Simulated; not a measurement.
**AlBrH₃NOSi: single points with varied inputs**

Aim: run AlBrH₃NOSi under a spread of inputs, and see what each costs and gives.

Program: an electronic-structure code, Gaussian basis. Level of theory: the settings change from run to run. These are calculated values, not measurements.

## 1. The relaxed structure

An earlier PBE0-D4 in a triple-zeta def2 set relaxation fixed the geometry.

SMILES `N[Si]1(Br)[O][AlH]1`, 8 atoms, charge 0, spin multiplicity 1.

Atoms are counted from 1 here; the program's logs count them from 0.

Bond lengths: N1–Si2 1.691 Å, N1–H6 1.006 Å, N1–H7 1.005 Å, Si2–Br3 2.233 Å, Si2–O4 1.659 Å, Si2–Al5 2.278 Å, O4–Al5 1.755 Å, Al5–H8 1.582 Å. Angles: Si2–N1–H6 122.7°, Si2–N1–H7 122.3°, H6–N1–H7 113.8°, N1–Si2–Br3 103.2°, N1–Si2–O4 115.8°, N1–Si2–Al5 133.6°, Br3–Si2–O4 115.0°, Br3–Si2–Al5 123.0°, O4–Si2–Al5 50.0°, Si2–O4–Al5 83.7°, Si2–Al5–O4 46.4°, Si2–Al5–H8 175.5°, O4–Al5–H8 129.2°.

## 2. SVWN5/cc-pVTZ

Options: atoms shaken by 0.08 Å.

in.yaml reads:

```yaml
crystal:
  periodic: [false, false, false]
  atoms:
    - {symbol: N, position_ang: [-0.536425, 0.747156, 1.381806]}
    - {symbol: Si, position_ang: [0.371938, -0.107802, 0.008942]}
    - {symbol: Br, position_ang: [2.155308, -0.981732, 1.451071]}
    - {symbol: O, position_ang: [-0.501500, -1.205892, -0.793305]}
    - {symbol: Al, position_ang: [0.124655, -0.206124, -2.047890]}
    - {symbol: H, position_ang: [-1.370138, 1.254056, 1.198996]}
    - {symbol: H, position_ang: [-0.096336, 0.997072, 2.469564]}
    - {symbol: H, position_ang: [-0.094487, -0.505119, -3.546247]}
basis:
  gaussian: {orbitals: cc-pVTZ}
hamiltonian: {xc: {name: SVWN5}}
output: {forces: true}
```

Started as:

```console
$ dft run in.yaml --threads 4 --pin off --events-out ev --progress --plain --max-ram 10444MiB
```

The log of the run:

```text
Functional definition: SVWN5
  name "SVWN5"
  cite "Dirac, Proc. Camb. Phil. Soc. 26, 376 (1930) doi:10.1017/S0305004100016108"
  cite "Slater, Phys. Rev. 81, 385 (1951) doi:10.1103/PhysRev.81.385"
  cite "Vosko, Wilk & Nusair, Can. J. Phys. 58, 1200 (1980) doi:10.1139/p80-159"
  exchange = slater_x
  correlation = vwn5_c
1444 factors; their error is unknown
mean field evaluation 1: about -87911.9101 eV, gradient 9.6e1 eV
mean field evaluation 2: about -87725.2591 eV, gradient 2.5e2 eV
mean field evaluation 4: about -87925.4697 eV, gradient 4.3e1 eV
mean field evaluation 8: about -87928.9090 eV, gradient 8.2e-1 eV
mean field evaluation 16: about -87928.8713 eV, gradient 3.3e-3 eV
mean field -87928.87132869 eV, -3231.3264209996 hartree, gradient 3.4e-5 eV, S^2 0.000000; 0 other end points of the search recorded, 0 dependent functions left out
the calculation of the forces begins
reference -87928.87137234 eV, -3231.3264226040 hartree; 40, 40 occupied and 173, 173 virtual orbitals, 1444 factors
Total energy: -87928.87137234 eV, -3231.3264226040 hartree
Atom 0 at    -0.536425     0.747156     1.381806 Å, force     3.734986    -1.065401     1.982917 eV/Å
Atom 1 at     0.371938    -0.107802     0.008942 Å, force     0.788436     1.849381     8.101788 eV/Å
Atom 2 at     2.155308    -0.981732     1.451071 Å, force    -1.206196     0.605206    -1.252478 eV/Å
Atom 3 at    -0.501500    -1.205892    -0.793305 Å, force    -0.785576    -0.975135    -0.020520 eV/Å
Atom 4 at     0.124655    -0.206124    -2.047890 Å, force    -0.056919    -0.102641    -3.543676 eV/Å
Atom 5 at    -1.370138     1.254056     1.198996 Å, force    -1.006342     0.682823    -0.243811 eV/Å
Atom 6 at    -0.096336     0.997072     2.469564 Å, force    -1.416704    -1.078633    -4.368975 eV/Å
Atom 7 at    -0.094487    -0.505119    -3.546247 Å, force    -0.051685     0.084400    -0.655245 eV/Å
Dipole moment:    -0.342194     0.582239    -0.507418 e Å
```

Wall time 1.2 s (4 threads, shared host).

Largest force 8.348 eV/Å, dipole 4.06 D.

## 3. wPBEh/cc-pVTZ-DK

This run has density fitting with cc-pVTZ-jkfit.

in.yaml reads:

```yaml
crystal:
  periodic: [false, false, false]
  atoms:
    - {symbol: N, position_ang: [-0.477810, 0.730436, 1.391545]}
    - {symbol: Si, position_ang: [0.376186, -0.084464, 0.180699]}
    - {symbol: Br, position_ang: [2.121282, -0.943785, 1.277097]}
    - {symbol: O, position_ang: [-0.499214, -1.176244, -0.711090]}
    - {symbol: Al, position_ang: [0.119014, -0.262989, -2.076154]}
    - {symbol: H, position_ang: [-1.327425, 1.237223, 1.209361]}
    - {symbol: H, position_ang: [-0.079185, 0.919451, 2.295018]}
    - {symbol: H, position_ang: [-0.140747, -0.476728, -3.622174]}
basis:
  gaussian: {orbitals: cc-pVTZ-DK, fitting: {mean_field: cc-pVTZ-jkfit}}
hamiltonian: {xc: {name: wPBEh}}
output: {forces: true}
```

Same command.

The log of the run:

```text
Functional definition: wPBEh
  name "wPBEh"
  cite "Heyd, Scuseria & Ernzerhof, J. Chem. Phys. 118, 8207 (2003) doi:10.1063/1.1564060"
  cite "Krukau, Vydrov, Izmaylov & Scuseria, J. Chem. Phys. 125, 224106 (2006) doi:10.1063/1.2404663"
  cite "Heyd & Scuseria, J. Chem. Phys. 120, 7274 (2004) doi:10.1063/1.1668634"
  cite "Ernzerhof & Perdew, J. Chem. Phys. 109, 3313 (1998) doi:10.1063/1.476928"
  cite "Perdew, Burke & Ernzerhof, Phys. Rev. Lett. 77, 3865 (1996) doi:10.1103/PhysRevLett.77.3865"
  parent pbe
  parameter a = 0.25
  parameter omega = 0.11/bohr
  exchange = wpbe_x - a*pbe_x_sr(omega) + a*exact_x_sr(omega)
  correlation = pbe_c
697 factors; integrals over basis functions are off by at most 7.3e-1 eV
697 factors; integrals over basis functions are off by at most 1.8e-7 eV
mean field evaluation 1: about -88986.7354 eV, gradient 8.4e1 eV
mean field evaluation 2: about -88886.5899 eV, gradient 2.0e2 eV
mean field evaluation 4: about -88998.3931 eV, gradient 2.6e1 eV
mean field evaluation 8: about -88999.5505 eV, gradient 1.7e-1 eV
mean field evaluation 16: about -88999.5458 eV, gradient 4.2e-5 eV
mean field -88999.54580832 eV, -3270.6729823970 hartree, gradient 4.2e-5 eV, S^2 0.000000; 0 other end points of the search recorded, 0 dependent functions left out
the calculation of the forces begins
reference -88999.54585527 eV, -3270.6729841221 hartree; 40, 40 occupied and 173, 173 virtual orbitals, 697 factors
Total energy: -88999.54585527 eV, -3270.6729841221 hartree
Relativity: scalar
Atom 0 at    -0.477810     0.730436     1.391545 Å, force    -0.117460     0.091709     0.163193 eV/Å
Atom 1 at     0.376186    -0.084464     0.180699 Å, force     0.174522     0.158746     0.046857 eV/Å
Atom 2 at     2.121282    -0.943785     1.277097 Å, force     0.086913    -0.043800     0.052969 eV/Å
Atom 3 at    -0.499214    -1.176244    -0.711090 Å, force    -0.230017    -0.287701     0.003845 eV/Å
Atom 4 at     0.119014    -0.262989    -2.076154 Å, force     0.071889     0.098382    -0.231301 eV/Å
Atom 5 at    -1.327425     1.237223     1.209361 Å, force     0.036303    -0.015369     0.012837 eV/Å
Atom 6 at    -0.079185     0.919451     2.295018 Å, force    -0.018200     0.002471    -0.040584 eV/Å
Atom 7 at    -0.140747    -0.476728    -3.622174 Å, force    -0.003951    -0.004439    -0.007816 eV/Å
Dipole moment:    -0.236589     0.482754    -0.175169 e Å
```

Run time: 2.6 s. Hardware: 4 threads, shared host; peak memory 0.73 GiB.

Largest force 0.368 eV/Å, dipole 2.72 D.

## 4. B2PLYP/6-31G

Set apart from the defaults: multiplicity 3, atoms shaken by 0.08 Å.

in.yaml reads:

```yaml
crystal:
  periodic: [false, false, false]
  atoms:
    - {symbol: N, position_ang: [-0.366907, 0.785528, 1.276369]}
    - {symbol: Si, position_ang: [0.325397, 0.015594, 0.025225]}
    - {symbol: Br, position_ang: [2.125380, -0.923949, 1.317654]}
    - {symbol: O, position_ang: [-0.491109, -1.089058, -0.723463]}
    - {symbol: Al, position_ang: [0.121213, -0.295629, -2.115595]}
    - {symbol: H, position_ang: [-1.307877, 1.349414, 1.144672]}
    - {symbol: H, position_ang: [-0.137573, 0.860196, 2.199484]}
    - {symbol: H, position_ang: [-0.105393, -0.568151, -3.627801]}
basis:
  gaussian: {orbitals: 6-31G}
magnetization: {spin_polarized: true, initial_magnetization: 2}
hamiltonian: {xc: {name: B2PLYP}}
```

The command is unchanged.

The log of the run:

```text
Functional definition: B2PLYP
  name "B2PLYP"
  cite "Grimme, J. Chem. Phys. 124, 034108 (2006) doi:10.1063/1.2148954"
  cite "Becke, Phys. Rev. A 38, 3098 (1988) doi:10.1103/PhysRevA.38.3098"
  cite "Lee, Yang & Parr, Phys. Rev. B 37, 785 (1988) doi:10.1103/PhysRevB.37.785"
  parameter a = 0.53
  parameter c = 0.27
  exchange = (1 - a)*b88_x + a*exact_x
  correlation = (1 - c)*lyp_c + c*(mp2_os + mp2_ss)
842 factors; integrals over basis functions are off by at most 4.6e-4 eV
mean field evaluation 1: about -88055.6842 eV, gradient 4.3e1 eV
mean field evaluation 2: about -88055.6903 eV, gradient 4.3e1 eV
mean field evaluation 4: about -88063.0764 eV, gradient 8.9e0 eV
mean field evaluation 8: about -88063.5030 eV, gradient 3.1e-1 eV
mean field evaluation 16: about -88063.5163 eV, gradient 2.8e-2 eV
mean field evaluation 32: about -88063.5165 eV, gradient 2.0e-5 eV
mean field -88063.51646798 eV, -3236.2745386028 hartree, gradient 9.2e-6 eV, S^2 2.011745; 2 other end points of the search recorded, 0 dependent functions left out
21 core orbitals not correlated: weight in the atoms' cores, before any rotation towards them, 1.000 or more for the frozen orbitals, at most 0.000 for the correlated occupied ones
reference -88063.51663981 eV, -3236.2745449174 hartree; 20, 18 occupied and 38, 40 virtual orbitals, 842 factors
second order -16.28889718 eV of doubles, -0.00000000 eV of singles
Total energy: -88067.91464205 eV, -3236.4361685187 hartree
```

Run time: 1.9 s. Hardware: 4 threads, shared host.

⟨S²⟩ 2.012.

## 5. BCCD(T)/def2-mTZVP

Set apart from the defaults: finite nuclei.

in.yaml reads:

```yaml
crystal:
  periodic: [false, false, false]
  atoms:
    - {symbol: N, position_ang: [-0.477810, 0.730436, 1.391545]}
    - {symbol: Si, position_ang: [0.376186, -0.084464, 0.180699]}
    - {symbol: Br, position_ang: [2.121282, -0.943785, 1.277097]}
    - {symbol: O, position_ang: [-0.499214, -1.176244, -0.711090]}
    - {symbol: Al, position_ang: [0.119014, -0.262989, -2.076154]}
    - {symbol: H, position_ang: [-1.327425, 1.237223, 1.209361]}
    - {symbol: H, position_ang: [-0.079185, 0.919451, 2.295018]}
    - {symbol: H, position_ang: [-0.140747, -0.476728, -3.622174]}
basis:
  gaussian: {orbitals: def2-mTZVP, nuclear_model: gaussian}
hamiltonian: {xc: {name: HF}}
correlation: {method: bccd_t}
```

Same command.

The log of the run:

```text
Functional definition: HF
  name "HF"
  cite "Fock, Z. Phys. 61, 126 (1930) doi:10.1007/BF01340294"
  parent pbe
  exchange = exact_x
  correlation = 0
1166 factors; integrals over basis functions are off by at most 1.1e-3 eV
mean field evaluation 1: about -88008.3309 eV, gradient 5.5e1 eV
mean field evaluation 2: about -88008.3760 eV, gradient 5.5e1 eV
mean field evaluation 4: about -88014.4782 eV, gradient 5.1e0 eV
mean field evaluation 8: about -88014.5812 eV, gradient 4.3e-1 eV
mean field evaluation 16: about -88008.3316 eV, gradient 5.5e1 eV
mean field -88014.58250213 eV, -3234.4762485265 hartree, gradient 6.7e-7 eV, S^2 0.000000; 0 other end points of the search recorded, 0 dependent functions left out
21 core orbitals not correlated: weight in the atoms' cores, before any rotation towards them, 1.000 or more for the frozen orbitals, at most 0.000 for the correlated occupied ones
reference -88014.58250213 eV, -3234.4762485265 hartree; 19, 19 occupied and 92, 92 virtual orbitals, 1166 factors
second order -20.04377857 eV of doubles, -0.00000000 eV of singles
cycle   1  -19.90122851 eV  change    1.4e-1 eV  update   1.2e-1
cycle   2  -20.39288899 eV  change   -4.9e-1 eV  update   4.4e-2
cycle   3  -20.55203362 eV  change   -1.6e-1 eV  update   2.5e-2
cycle   4  -20.53601059 eV  change    1.6e-2 eV  update   7.4e-3
cycle   5  -20.52825007 eV  change    7.8e-3 eV  update   2.9e-3
cycle   6  -20.52891772 eV  change   -6.7e-4 eV  update   1.2e-3
cycle   7  -20.52812124 eV  change    8.0e-4 eV  update   3.8e-4
cycle   8  -20.52798477 eV  change    1.4e-4 eV  update   1.2e-4
cycle   9  -20.52800227 eV  change   -1.8e-5 eV  update   5.2e-5
cycle  10  -20.52801618 eV  change   -1.4e-5 eV  update   2.2e-5
perturbative correction -0.78027434 eV, -0.0286745533 hartree
Total energy: -88035.89079265 eV, -3235.2593137600 hartree
```

Run time: 7.5 s. Hardware: 4 threads, shared host; peak memory 1 GiB.

## 6. wB97X-V/def2-TZVPP

Options: charge +1, multiplicity 2.

Edit in.yaml of step 5 so:

```diff
@@ -12,4 +12,6 @@
 basis:
-  gaussian: {orbitals: def2-mTZVP, nuclear_model: gaussian}
-hamiltonian: {xc: {name: HF}}
-correlation: {method: bccd_t}
+  gaussian: {orbitals: def2-TZVPP}
+total_charge: 1
+magnetization: {spin_polarized: true, initial_magnetization: 1}
+hamiltonian: {xc: {name: wB97X-V}}
+output: {forces: true}
```

Same command.

The log of the run:

```text
Functional definition: wB97X-V
  name "wB97X-V"
  cite "Mardirossian & Head-Gordon, Phys. Chem. Chem. Phys. 16, 9904 (2014) doi:10.1039/C3CP54374A"
  cite "Becke, J. Chem. Phys. 107, 8554 (1997) doi:10.1063/1.475007"
  cite "Vydrov & Van Voorhis, J. Chem. Phys. 133, 244103 (2010) doi:10.1063/1.3521275"
  parameter omega = 0.3/bohr
  parameter cx = 0.167
  parameter cx1 = 0.603
  parameter cx2 = 1.194
  parameter css0 = 0.556
  parameter css1 = -0.257
  parameter cos0 = 1.219
  parameter cos1 = -1.850
  parameter b = 6.0
  parameter c = 0.01
  exchange = spin_sum(e_x_unif_sr(omega)*poly(b97_u_x, 1 - cx, cx1, cx2)) + cx*exact_x_sr(omega) + exact_x_lr(omega)
  correlation = spin_sum(e_c_pw_same_spin*poly(b97_u_same, css0, css1))
      + integral(e_c_pw_opposite_spin*poly(b97_u_opposite, cos0, cos1)) + vv10(b, c)
1475 factors; their error is unknown
285 factors; integrals over basis functions are off by at most 3.3e-5 eV
mean field evaluation 1: about -88076.4541 eV, gradient 6.8e1 eV
mean field evaluation 2: about -88047.9094 eV, gradient 1.1e2 eV
mean field evaluation 4: about -88093.3877 eV, gradient 8.5e0 eV
mean field evaluation 8: about -88093.6913 eV, gradient 2.8e-1 eV
mean field evaluation 16: about -88093.9906 eV, gradient 4.1e-3 eV
mean field -88093.99057914 eV, -3237.3944415318 hartree, gradient 4.1e-5 eV, S^2 0.756698; 0 other end points of the search recorded, 0 dependent functions left out
the calculation of the forces begins
reference -88093.99057709 eV, -3237.3944414566 hartree; 40, 39 occupied and 196, 197 virtual orbitals, 1475 factors
Total energy: -88093.99057709 eV, -3237.3944414566 hartree
Atom 0 at    -0.477810     0.730436     1.391545 Å, force     0.214783    -0.082190    -1.335704 eV/Å
Atom 1 at     0.376186    -0.084464     0.180699 Å, force     0.082177    -1.313543     4.653312 eV/Å
Atom 2 at     2.121282    -0.943785     1.277097 Å, force    -0.536420     0.484853    -0.987166 eV/Å
Atom 3 at    -0.499214    -1.176244    -0.711090 Å, force     1.051258     1.649846    -0.677261 eV/Å
Atom 4 at     0.119014    -0.262989    -2.076154 Å, force    -1.052155    -1.334368    -2.250473 eV/Å
Atom 5 at    -1.327425     1.237223     1.209361 Å, force    -0.261150     0.079716     0.112153 eV/Å
Atom 6 at    -0.079185     0.919451     2.295018 Å, force     0.206538     0.158354     0.122631 eV/Å
Atom 7 at    -0.140747    -0.476728    -3.622174 Å, force     0.294969     0.357332     0.362507 eV/Å
Dipole moment:    -0.651875     0.858561    -1.118965 e Å
```

Run time: 11 s. Hardware: 4 threads, shared host; peak memory 1.3 GiB.

Largest force 4.836 eV/Å, ⟨S²⟩ 0.757.

[end of part 1 of 2]
